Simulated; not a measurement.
# Ga5Ir3: one candidate structure

Where does Ga5Ir3 go from the start given, structure listed in a database for this formula (P-4n2, No. 118)?

Computed with an electronic-structure code (DFT PBE, scalar-relativistic, plane waves, PAW, unless a step's input says otherwise).

## 1. Starting point

It takes space group P-4n2 (No. 118, tetragonal). Conventional cell: a = 5.833 Å, b = 5.833 Å, c = 14.215 Å, α = 90.00°, β = 90.00°, γ = 90.00°. Ga (site symmetry 1) has 4 Ir at 2.49 to 2.63 Å and 1 Ga at 2.81 Å as nearest neighbours. Around Ga (site symmetry 1) lie 5 Ir at 2.44 to 2.86 Å and 3 Ga at 2.71 to 2.88 Å. Around Ga (site symmetry 2) lie 5 Ir at 2.43 to 2.74 Å and 3 Ga at 2.71 to 2.77 Å. Ir (site symmetry 2) has 6 Ga at 2.43 to 2.71 Å as nearest neighbours. Ir (site symmetry 2) is surrounded by 8 Ga at 2.49 to 2.71 Å. Ir (site symmetry 222) is surrounded by 6 Ga at 2.44 to 2.74 Å. Around Ir (site symmetry -4) lie 8 Ga at 2.55 to 2.61 Å.

As a file:

```
Ga Ir
1.0
     5.83271    0.00000    0.00000
     0.00000    5.83271    0.00000
     0.00000    0.00000   14.21514
Ga Ir
20 12
Direct
  0.22820 0.35031 0.05297
  0.77180 0.64969 0.05297
  0.35031 0.77180 0.94703
  0.72820 0.14969 0.55297
  0.64969 0.22820 0.94703
  0.27180 0.85031 0.55297
  0.85031 0.72820 0.44703
  0.14969 0.27180 0.44703
  0.34429 0.30852 0.65303
  0.65571 0.69148 0.65303
  0.30852 0.65571 0.34697
  0.84429 0.19148 0.15303
  0.69148 0.34429 0.34697
  0.15571 0.80852 0.15303
  0.80852 0.84429 0.84697
  0.19148 0.15571 0.84697
  0.33212 0.16788 0.25000
  0.66788 0.83212 0.25000
  0.16788 0.66788 0.75000
  0.83212 0.33212 0.75000
  0.00000 0.00000 0.32720
  0.00000 0.00000 0.67280
  0.50000 0.50000 0.82720
  0.50000 0.50000 0.17280
  0.00000 0.50000 0.58600
  0.50000 0.00000 0.41400
  0.50000 0.00000 0.08600
  0.00000 0.50000 0.91400
  0.00000 0.50000 0.25000
  0.50000 0.00000 0.75000
  0.00000 0.00000 0.00000
  0.50000 0.50000 0.50000
```

## 2. A first look at the start

Input file input.yaml:

```yaml
crystal:
  lattice:
    - [5.83271382, 0.0, 0.0]
    - [0.0, 5.83271382, 0.0]
    - [0.0, 0.0, 14.21514178]
  atoms:
    - { symbol: Ga, position: [0.22819639, 0.35030818, 0.05297321] }
    - { symbol: Ga, position: [0.77180361, 0.64969182, 0.05297321] }
    - { symbol: Ga, position: [0.35030818, 0.77180361, 0.94702679] }
    - { symbol: Ga, position: [0.72819639, 0.14969182, 0.55297321] }
    - { symbol: Ga, position: [0.64969182, 0.22819639, 0.94702679] }
    - { symbol: Ga, position: [0.27180361, 0.85030818, 0.55297321] }
    - { symbol: Ga, position: [0.85030818, 0.72819639, 0.44702679] }
    - { symbol: Ga, position: [0.14969182, 0.27180361, 0.44702679] }
    - { symbol: Ga, position: [0.34429401, 0.30851686, 0.65303188] }
    - { symbol: Ga, position: [0.65570599, 0.69148314, 0.65303188] }
    - { symbol: Ga, position: [0.30851686, 0.65570599, 0.34696812] }
    - { symbol: Ga, position: [0.84429401, 0.19148314, 0.15303188] }
    - { symbol: Ga, position: [0.69148314, 0.34429401, 0.34696812] }
    - { symbol: Ga, position: [0.15570599, 0.80851686, 0.15303188] }
    - { symbol: Ga, position: [0.80851686, 0.84429401, 0.84696812] }
    - { symbol: Ga, position: [0.19148314, 0.15570599, 0.84696812] }
    - { symbol: Ga, position: [0.33211541, 0.16788459, 0.25] }
    - { symbol: Ga, position: [0.66788459, 0.83211541, 0.25] }
    - { symbol: Ga, position: [0.16788459, 0.66788459, 0.75] }
    - { symbol: Ga, position: [0.83211541, 0.33211541, 0.75] }
    - { symbol: Ir, position: [0.0, 0.0, 0.3271957] }
    - { symbol: Ir, position: [0.0, 0.0, 0.6728043] }
    - { symbol: Ir, position: [0.5, 0.5, 0.8271957] }
    - { symbol: Ir, position: [0.5, 0.5, 0.1728043] }
    - { symbol: Ir, position: [0.0, 0.5, 0.58600397] }
    - { symbol: Ir, position: [0.5, 0.0, 0.41399603] }
    - { symbol: Ir, position: [0.5, 0.0, 0.08600397] }
    - { symbol: Ir, position: [0.0, 0.5, 0.91399603] }
    - { symbol: Ir, position: [0.0, 0.5, 0.25] }
    - { symbol: Ir, position: [0.5, 0.0, 0.75] }
    - { symbol: Ir, position: [0.0, 0.0, 0.0] }
    - { symbol: Ir, position: [0.5, 0.5, 0.5] }
basis:
  ecutwfc: 420
kpoints:
  mp_grid: { grid: [4, 4, 2] }
hamiltonian:
  xc: pbe
scf:
  occupations: { method: gaussian, width: 0.1 }
  lower_state_search: "off"
output:
  forces: true
  stress: true
  eigenvalues: true
```

Run with:

```sh
> dft run input.yaml --threads 4 --pin off --max-ram 10240MiB --backend cpu --events-out ev --progress --plain --runs-dir out
```

Standard output, shortened:

```text
[...]
SCF converged after 9 iterations
Free energy (F): -218898.575522 eV
[...]
E sigma→0 (E₀):  -218898.568020 eV
Entropy (-TS):   -0.015005 eV (-0.469 meV/atom)
Fermi energy:    16.780605 eV
[...]
--- Forces (eV/Å), atoms counted from 1 ---
  atom   1  Ga     0.00891814     0.11407983    -0.00680520
  atom   2  Ga    -0.00891814    -0.11407983    -0.00680520
  atom   3  Ga     0.11407983    -0.00891814     0.00680520
  atom   4  Ga     0.00891814    -0.11407983    -0.00680520
  atom   5  Ga    -0.11407983     0.00891814     0.00680520
  atom   6  Ga    -0.00891814     0.11407983    -0.00680520
  atom   7  Ga     0.11407983     0.00891814     0.00680520
  atom   8  Ga    -0.11407983    -0.00891814     0.00680520
[...]
--- Stress (GPa, compression-positive) ---
        4.855460      -0.000000       0.000000
       -0.000000       4.855460      -0.000000
        0.000000      -0.000000       4.812231
  P = ⅓ Tr σ = 4.8411 GPa (48.411 kbar)
--- Band table (eV; the first three rows and the last of 12) ---
[...]
```

Wall time 82 s (4 threads of AMD EPYC 7R43 (Zen 3), shared host); peak memory 3.1 GiB.

The probe gives pressure 4.8 GPa, largest force 0.11 eV/Å, gap on this mesh none (metal). Stress or forces are large, so a loose relaxation on a coarse mesh comes first.

## 3. Rough relaxation on the coarse mesh

Edit input.yaml of step 2 so:

```diff
@@ -51 +51,6 @@
   eigenvalues: true
+relax:
+  adjacent_minimum: "off"
+  f_tol: 0.04
+  max_steps: 70
+  cell: { stress_tol: 0.4 }
```

Run with:

```sh
> dft run input.yaml --threads 4 --pin off --max-ram 10240MiB --backend cpu --events-out ev --progress --plain --runs-dir out
```

Standard output:

```text
Warning: RAYON_NUM_THREADS=4 ignored (pool sized by the plan → 4); use --threads N
Engine: dft, x86_64-unknown-linux-gnu
Pseudopotentials: kind: paw
Pseudopotential: Ga, paw, valence charge 13, recommended cutoff 420 eV (normal), Ga.paw
Pseudopotential: Ir, paw, valence charge 17, recommended cutoff 420 eV (normal), Ir.paw
Functional definition: PBE
  parameter kappa = 0.804
  parameter beta = 0.06672455060314922
  exchange = pbe_x(kappa = kappa, mu = beta*pi^2/3)
  correlation = pbe_c(beta = beta)
Crystal: 32 atoms, lattice volume = 483.607 Å³
Basis set: ecut = 420 eV, 9467 PW (Γ), exchange–correlation on 80×80×192 points (8 copies of the dense FFT grid, shifted against one another)
Bands: 279, of which v1, the nominal top of the filled ones, is band 232 counted from 1 (231 counted from 0)
Symmetry: 8 space group operations
Space group: P-4n2 (ITA 118), of the structure as read, at distance tolerance 7.8e-5 Å
k-points: 12 of 32
Non-local potential: Ga, projectors of the file, l = 0: 2, l = 1: 2, l = 2: 3, l = 3: 1
Non-local potential: Ir, projectors of the file, l = 0: 3, l = 1: 2, l = 2: 2, l = 3: 1
PAW form: soft (Blöchl's): semilocal exchange-correlation on the pseudo side does not see the compensation charge
PAW one-centre angular grid: Ga, 590 points (default); XC on 64 Gauss nodes
PAW one-centre angular grid: Ir, 590 points (default); XC on 64 Gauss nodes
Initial density: superposition of atomic densities (neutral atoms: chi_scale 0, normalization atom), corrected by the library's trained network
Initial wavefunctions: pseudopotential atomic-orbital guess
Functional: x = pbe(κ = 0.804, μ = 0.2195149727645171), c = pbe(β = 0.06672455060314922)
SCF iter   1: F=—  HF=-218898.600473 eV  |F-HF|=—  |Δ(HF+E_count)|=         —  Δρ=6.38e-3  dr2=2.77e-1  ethr=1.77e-3  ⟨swp⟩=5.1  Hψ=11056  notcnv=0  defer=129
preconditioner: auto → Kerker (q_TF=auto, 2.710 Å⁻¹)  [metal: Δε(μ)=0.029 eV  Ē_g=13.877 eV  σ=0.100 eV  W_gap=0.16  n_scr=168 (ndim 8)  ℏωp=32.4 eV  f_vac=0.000  D(μ)=2.64/eV (n_scr^D=4)]
SCF iter   2: F=—  HF=-218898.586028 eV  |F-HF|=—  |Δ(HF+E_count)|=   1.44e-2  Δρ=3.55e-3  dr2=9.89e-2  ethr=5.96e-5  ⟨swp⟩=1.0  Hψ=3852  notcnv=0  defer=165
SCF iter   3: F=—  HF=-218898.578385 eV  |F-HF|=—  |Δ(HF+E_count)|=   7.64e-3  Δρ=7.63e-4  dr2=8.50e-3  ethr=2.13e-5  ⟨swp⟩=2.0  Hψ=3740  notcnv=0  defer=165
SCF iter   4: F=—  HF=-218898.576601 eV  |F-HF|=—  |Δ(HF+E_count)|=   1.78e-3  Δρ=4.12e-4  dr2=2.99e-3  ethr=1.83e-6  ⟨swp⟩=2.0  Hψ=4985  notcnv=0  defer=165
SCF iter   5: F=—  HF=-218898.575960 eV  |F-HF|=—  |Δ(HF+E_count)|=   6.41e-4  Δρ=1.53e-4  dr2=3.45e-4  ethr=6.43e-7  ⟨swp⟩=2.4  Hψ=5266  notcnv=0  defer=165
SCF iter   6: F=—  HF=-218898.575932 eV  |F-HF|=—  |Δ(HF+E_count)|=   2.84e-5  Δρ=3.89e-5  dr2=2.01e-5  ethr=7.43e-8  ⟨swp⟩=2.0  Hψ=3804  notcnv=0  defer=165
SCF iter   7: F=—  HF=-218898.575524 eV  |F-HF|=—  |Δ(HF+E_count)|=   4.08e-4  Δρ=1.85e-5  dr2=1.41e-6  ethr=4.33e-9  ⟨swp⟩=2.0  Hψ=5095  notcnv=0  defer=165
SCF iter   8: F=—  HF=-218898.575523 eV  |F-HF|=—  |Δ(HF+E_count)|=   1.14e-6  Δρ=8.87e-6  dr2=3.71e-7  ethr=3.04e-10  ⟨swp⟩=2.0  Hψ=5130  notcnv=0  defer=166
SCF iter   9: F=-218898.575522 eV  HF=-218898.575522 eV  |F-HF|=1.95e-8  |Δ(HF+E_count)|=   1.27e-7  Δρ=2.54e-6  dr2=3.95e-8  ethr=2.16e-11  ⟨swp⟩=9.1  Hψ=15313  notcnv=0
SCF 1 converged in 9 iterations: F = -218898.575522 eV  dr2 = 3.95e-8
relax step   1: F+E_penalty+E_count = -218898.57552246 eV  Δ(F+E_penalty+E_count) = +0.000e0 eV  max|allowed force component| = 1.141e-1 eV/Å  Δτ_max = 0.0000 Å  P = +4.841 GPa  Ω = 483.607 Å³  (9 SCF iters, dr2 threshold 1.00e-7 eV, accepted)
[... 14 lines left out ...]
relax step   2: F+E_penalty+E_count = -218898.70932839 eV  Δ(F+E_penalty+E_count) = -1.338e-1 eV  max|allowed force component| = 5.055e-2 eV/Å  Δτ_max = 0.0071 Å  P = -2.336 GPa  Ω = 503.966 Å³  energy of the carried Pulay correction = -1.046e-2 eV  (7 SCF iters, dr2 threshold 3.20e-6 eV, accepted)
[... 11 lines left out ...]
relax step   3: F+E_penalty+E_count = -218898.76710828 eV  Δ(F+E_penalty+E_count) = -5.778e-2 eV  max|allowed force component| = 1.830e-2 eV/Å  Δτ_max = 0.0041 Å  P = -0.139 GPa  Ω = 497.270 Å³  energy of the carried Pulay correction = -7.065e-3 eV  (6 SCF iters, dr2 threshold 3.20e-6 eV, accepted)
[... 11 lines left out ...]
relax step   4: F+E_penalty+E_count = -218898.77375173 eV  Δ(F+E_penalty+E_count) = -6.643e-3 eV  max|allowed force component| = 1.834e-2 eV/Å  Δτ_max = 0.0000 Å  P = -0.150 GPa  Ω = 497.270 Å³  stress off target by 1.88e-1 GPa  SCF on the basis re-selected at this cell (its energy is not comparable with the rows above)  (6 SCF iters)
basis re-selected at this cell: Δ(F+E_penalty+E_count) = -6.643e-3 eV, ΔP = -0.011 GPa vs the last step (what re-selecting the basis moved, of the pressure what is left beyond the Pulay correction that the steps carried, after the strain that the cell walked since its last selection, with what the two solves' SCF thresholds leave and, on support functions, any second-order correction that the steps lacked; it is no measure of the basis error at this ecutwfc). This SCF's stress stands 1.88e-1 GPa from its target on what of the cell is left free (relax.cell.stress_tol is 4.00e-1 GPa) and its largest allowed force component is 1.83e-2 eV/Å (relax.f_tol is 4.00e-2 eV/Å): within both
SCF converged after 6 iterations
Free energy (F): -218898.773752 eV
Harris-Foulkes:  -218898.773752 eV  (|F-HF|=7.57e-10)
Internal energy: -218898.758586 eV  (E = F + TS)
E sigma→0 (E₀):  -218898.766169 eV
Entropy (-TS):   -0.015166 eV (-0.474 meV/atom)
Fermi energy:    16.188415 eV
--- Per-component energies (eV) ---
  E_band       = -1873.763432
  E_kinetic    = 9813.918039
  E_local      = -49046.270449  (includes V_loc(G=0)·N_el)
  E_nonlocal   = 9366.632290
  E_hartree    = 21887.169719
  E_xc         = -4608.011462
  E_vxc        = -4775.195847  (∫ρ·V_xc dr)
  E_paw        = -150458.586594  (= ΣΔE_a)
  E_vpaw       = -11007.182072  (= ΣTr[D̂ρ^β])
  E_aug_tail   = -0.001572  (compensation charges beyond the density's cutoff)
  E_ewald      = -55853.608558
  E_smearing   = -0.015166  (= −TS)
  E_closure    = 0.000000  (closes the sum)
  Σ components = -218898.773752   (vs F -218898.773752, Δ=0.00e0)
--- Forces (eV/Å), atoms counted from 1 ---
  atom   1  Ga     0.00231156    -0.00053384    -0.00012169
  atom   2  Ga    -0.00231156     0.00053384    -0.00012169
  atom   3  Ga    -0.00053384    -0.00231156     0.00012169
  atom   4  Ga     0.00231156     0.00053384    -0.00012169
  atom   5  Ga     0.00053384     0.00231156     0.00012169
  atom   6  Ga    -0.00231156    -0.00053384    -0.00012169
  atom   7  Ga    -0.00053384     0.00231156     0.00012169
  atom   8  Ga     0.00053384    -0.00231156     0.00012169
  atom   9  Ga    -0.00165317    -0.00731939    -0.00775649
  atom  10  Ga     0.00165317     0.00731939    -0.00775649
  atom  11  Ga    -0.00731939     0.00165317     0.00775649
  atom  12  Ga    -0.00165317     0.00731939    -0.00775649
  atom  13  Ga     0.00731939    -0.00165317     0.00775649
  atom  14  Ga     0.00165317    -0.00731939    -0.00775649
  atom  15  Ga    -0.00731939    -0.00165317     0.00775649
  atom  16  Ga     0.00731939     0.00165317     0.00775649
  atom  17  Ga    -0.00724459     0.00724459     0.00000000
  atom  18  Ga     0.00724459    -0.00724459     0.00000000
  atom  19  Ga     0.00724459     0.00724459     0.00000000
  atom  20  Ga    -0.00724459    -0.00724459     0.00000000
  atom  21  Ir    -0.00000000     0.00000000     0.01833878
  atom  22  Ir    -0.00000000     0.00000000    -0.01833878
  atom  23  Ir    -0.00000000     0.00000000     0.01833878
  atom  24  Ir    -0.00000000     0.00000000    -0.01833878
  atom  25  Ir     0.00000000    -0.00000000    -0.00395638
  atom  26  Ir     0.00000000    -0.00000000     0.00395638
  atom  27  Ir     0.00000000    -0.00000000    -0.00395638
  atom  28  Ir     0.00000000    -0.00000000     0.00395638
  atom  29  Ir     0.00000000    -0.00000000     0.00000000
  atom  30  Ir     0.00000000    -0.00000000     0.00000000
  atom  31  Ir    -0.00000000     0.00000000    -0.00000000
  atom  32  Ir    -0.00000000     0.00000000    -0.00000000
  max |Σ_I F_I| component: 3.51e-17 eV/Å
--- Stress (GPa, compression-positive) ---
       -0.188024      -0.000000      -0.000000
       -0.000000      -0.188024      -0.000000
       -0.000000      -0.000000      -0.073450
  P = ⅓ Tr σ = -0.1498 GPa (-1.498 kbar)
--- Band table (eV; the first three rows and the last of 12) ---
  k-point 0: bands = ["-75.9711", "-75.9711", "-75.9326", "-75.9326", "-75.9326", "-75.9326", "-75.8603", "-75.8603", "-75.8603", "-75.8603", "-75.7978", "-75.7978", "-32.9240", "-32.9240", "-32.9239", "-32.9239", "-32.8973", "-32.8973", "-32.8952", "-32.8952", "-32.8857", "-32.8857", "-32.8693", "-32.8693", "-32.8663", "-32.8663", "-32.8468", "-32.8468", "-32.8317", "-32.8315", "-32.8313", "-32.8311", "-32.8166", "-32.8166", "-32.8119", "-32.8119", "-32.7518", "-32.7518", "-32.7337", "-32.7337", "-32.7180", "-32.7179", "-32.7177", "-32.7176", "-32.6786", "-32.6786", "-32.6248", "-32.6248", "1.1884", "1.1917", "1.2051", "1.2103", "1.2111", "1.2126", "1.2126", "1.2132", "1.2274", "1.2274", "1.2433", "1.2458", "1.2463", "1.2652", "1.2657", "1.2681", "1.2731", "1.2731", "1.2764", "1.2835", "1.2835", "1.2937", "1.2977", "1.3000", "1.3049", "1.3085", "1.3085", "1.3088", "1.3151", "1.3151", "1.3157", "1.3177", "1.3238", "1.3300", "1.3319", "1.3319", "1.3390", "1.3413", "1.3413", "1.3514", "1.3514", "1.3576", "1.3609", "1.3609", "1.3687", "1.3697", "1.3697", "1.3743", "1.3791", "1.3822", "1.3835", "1.3849", "1.4003", "1.4035", "1.4035", "1.4088", "1.4101", "1.4101", "1.4106", "1.4132", "1.4168", "1.4168", "1.4262", "1.4262", "1.4318", "1.4334", "1.4334", "1.4336", "1.4377", "1.4434", "1.4434", "1.4445", "1.4538", "1.4573", "1.4573", "1.4600", "1.4608", "1.4611", "1.4614", "1.4614", "1.4633", "1.4633", "1.4678", "1.4696", "1.4873", "1.4873", "1.4895", "1.4935", "1.4952", "1.4952", "1.4983", "1.5011", "1.5068", "1.5120", "1.5121", "1.5121", "1.5170", "1.5170", "1.5457", "1.5457", "4.5654", "5.2453", "5.5460", "7.6454", "7.6612", "8.6581", "8.6742", "9.2353", "9.2353", "9.3281", "9.3281", "9.4820", "9.4827", "9.4915", "9.4915", "9.5676", "9.9338", "9.9355", "10.0466", "10.0466", "10.2035", "10.2035", "10.4290", "10.5440", "11.0943", "11.1259", "11.5038", "11.5951", "11.8111", "11.8996", "11.9680", "11.9680", "12.0018", "12.0194", "12.1306", "12.1773", "12.1773", "12.2970", "12.5037", "12.7845", "12.7845", "12.8810", "12.9261", "12.9261", "12.9382", "12.9748", "12.9884", "12.9884", "13.0023", "13.0023", "13.0091", "13.0866", "13.0891", "13.1971", "13.1971", "13.5757", "13.6157", "13.6157", "13.6660", "13.7855", "14.0330", "14.0330", "14.1171", "14.1211", "14.1211", "14.1339", "14.1726", "14.2437", "14.2586", "14.2628", "14.3333", "14.3333", "14.4404", "14.4809", "14.5493", "14.6300", "14.7163", "14.7216", "14.7410", "15.1920", "15.1920", "15.3083", "15.3083", "16.1179", "16.1429", "16.4597", "16.4617", "16.5675", "16.8545", "17.0066", "17.4168", "17.4168", "17.4442", "17.4442", "18.1833", "18.1982", "18.3464", "18.6786", "18.9849", "19.0952", "19.1079", "19.4245", "19.4806", "19.5028", "19.5028", "19.5516", "19.5996", "19.5996", "19.7161", "19.7196", "19.7382", "19.8025", "19.8025", "20.1206", "20.1206", "20.5600", "20.5881", "21.1907", "21.2345", "22.6610", "22.6610", "22.7313", "22.7313", "22.8784", "22.9257", "22.9257", "23.1017", "23.1017", "23.1684", "23.2686", "23.3900"]
[... 3 lines left out ...]
--- Relaxed structure (3 steps of the walk, 3 accepted, 1 SCFs on fresh bases) ---
  F+E_penalty+E_count = -218898.77375173 eV   max|allowed force component| = 1.834e-2 eV/Å   (the final SCF, on the basis selected at the relaxed cell)
  cell:  # Å, volume = 497.2702 Å³
    - [5.8849013663283385, -1.4311340341371788e-34, 2.7109713845382115e-18]
    - [1.0017938238960252e-33, 5.8849013663283385, 1.502690735844038e-33]
    - [6.607017553405973e-18, 3.662268117504782e-33, 14.358663999147307]
  atoms:
    - { symbol: Ga, position: [0.2288956117042953, 0.3510597160175703, 0.05257119378630066] }
    - { symbol: Ga, position: [0.7711043882957046, 0.6489402839824296, 0.05257119378630066] }
    - { symbol: Ga, position: [0.3510597160175703, 0.7711043882957046, 0.9474288062136992] }
    - { symbol: Ga, position: [0.7288956117042954, 0.14894028398242967, 0.5525711937863006] }
    - { symbol: Ga, position: [0.6489402839824296, 0.2288956117042953, 0.9474288062136992] }
    - { symbol: Ga, position: [0.27110438829570466, 0.8510597160175704, 0.5525711937863006] }
    - { symbol: Ga, position: [0.8510597160175704, 0.7288956117042954, 0.44742880621369935] }
    - { symbol: Ga, position: [0.14894028398242967, 0.27110438829570466, 0.44742880621369935] }
    - { symbol: Ga, position: [0.34427699990965027, 0.3074385994061052, 0.6525881109025407] }
    - { symbol: Ga, position: [0.6557230000903496, 0.6925614005938948, 0.6525881109025407] }
    - { symbol: Ga, position: [0.3074385994061052, 0.6557230000903496, 0.3474118890974591] }
    - { symbol: Ga, position: [0.8442769999096504, 0.1925614005938948, 0.15258811090254076] }
    - { symbol: Ga, position: [0.6925614005938948, 0.34427699990965027, 0.3474118890974591] }
    - { symbol: Ga, position: [0.15572300009034967, 0.807438599406105, 0.15258811090254076] }
    - { symbol: Ga, position: [0.807438599406105, 0.8442769999096504, 0.8474118890974591] }
    - { symbol: Ga, position: [0.1925614005938948, 0.15572300009034967, 0.8474118890974591] }
    - { symbol: Ga, position: [0.3313426731186423, 0.16865732688135768, 0.24999999999999997] }
    - { symbol: Ga, position: [0.6686573268813576, 0.8313426731186422, 0.24999999999999997] }
    - { symbol: Ga, position: [0.16865732688135768, 0.6686573268813576, 0.75] }
    - { symbol: Ga, position: [0.8313426731186422, 0.3313426731186423, 0.75] }
    - { symbol: Ir, position: [-1.3224963059532598e-20, -2.497095803755458e-34, 0.327391207625877] }
    - { symbol: Ir, position: [1.3224963059533224e-20, 4.746545742675666e-35, 0.672608792374123] }
    - { symbol: Ir, position: [0.49999999999999994, 0.49999999999999994, 0.8273912076258769] }
    - { symbol: Ir, position: [0.49999999999999994, 0.49999999999999994, 0.17260879237412297] }
    - { symbol: Ir, position: [-1.27560592549422e-20, 0.49999999999999994, 0.5861925457146734] }
    - { symbol: Ir, position: [0.49999999999999994, 2.12562700650258e-34, 0.4138074542853266] }
    - { symbol: Ir, position: [0.49999999999999994, -1.176317857967447e-34, 0.08619254571467332] }
    - { symbol: Ir, position: [1.275605925494037e-20, 0.49999999999999994, 0.9138074542853264] }
    - { symbol: Ir, position: [2.840746667971173e-33, 0.49999999999999994, 0.24999999999999997] }
    - { symbol: Ir, position: [0.49999999999999994, -1.919255452473202e-34, 0.75] }
    - { symbol: Ir, position: [-1.6778007342588326e-33, 1.7954325200555774e-34, 9.53386703124002e-22] }
    - { symbol: Ir, position: [0.49999999999999994, 0.49999999999999994, 0.49999999999999994] }
```

Run time: 7 min. Hardware: 4 threads of AMD EPYC 7R43 (Zen 3), shared host; peak memory 3.4 GiB.

The steps of the relaxation:

```csv
step,E - E(step 1) (eV/cell),largest force component (eV/Å),pressure (GPa),volume (Å³)
1,0.0000,0.1141,4.84,483.61
2,-0.1338,0.0506,-2.34,503.97
3,-0.1916,0.0183,-0.14,497.27
4,-0.1982,0.0183,-0.15,497.27
```

Step 1 is the start. Step 4 repeats the geometry before it on a plane-wave basis chosen anew for that cell, so its energy need not be comparable with the rows above.

|  | before | after | change |
| --- | --- | --- | --- |
| a (Å) | 5.833 | 5.885 | +0.9 % |
| b (Å) | 5.833 | 5.885 | +0.9 % |
| c (Å) | 14.215 | 14.359 | +1.0 % |
| volume (Å³/atom) | 15.11 | 15.54 | +2.8 % |
| shortest distance (Å) | 2.432 | 2.454 | +0.9 % |
| space group (0.01 Å) | P-4n2 | P-4n2 | same |

The run keeps the 8 symmetry operations of the start, so it could not have lowered the symmetry.

(Continued in part 2 of 2.)
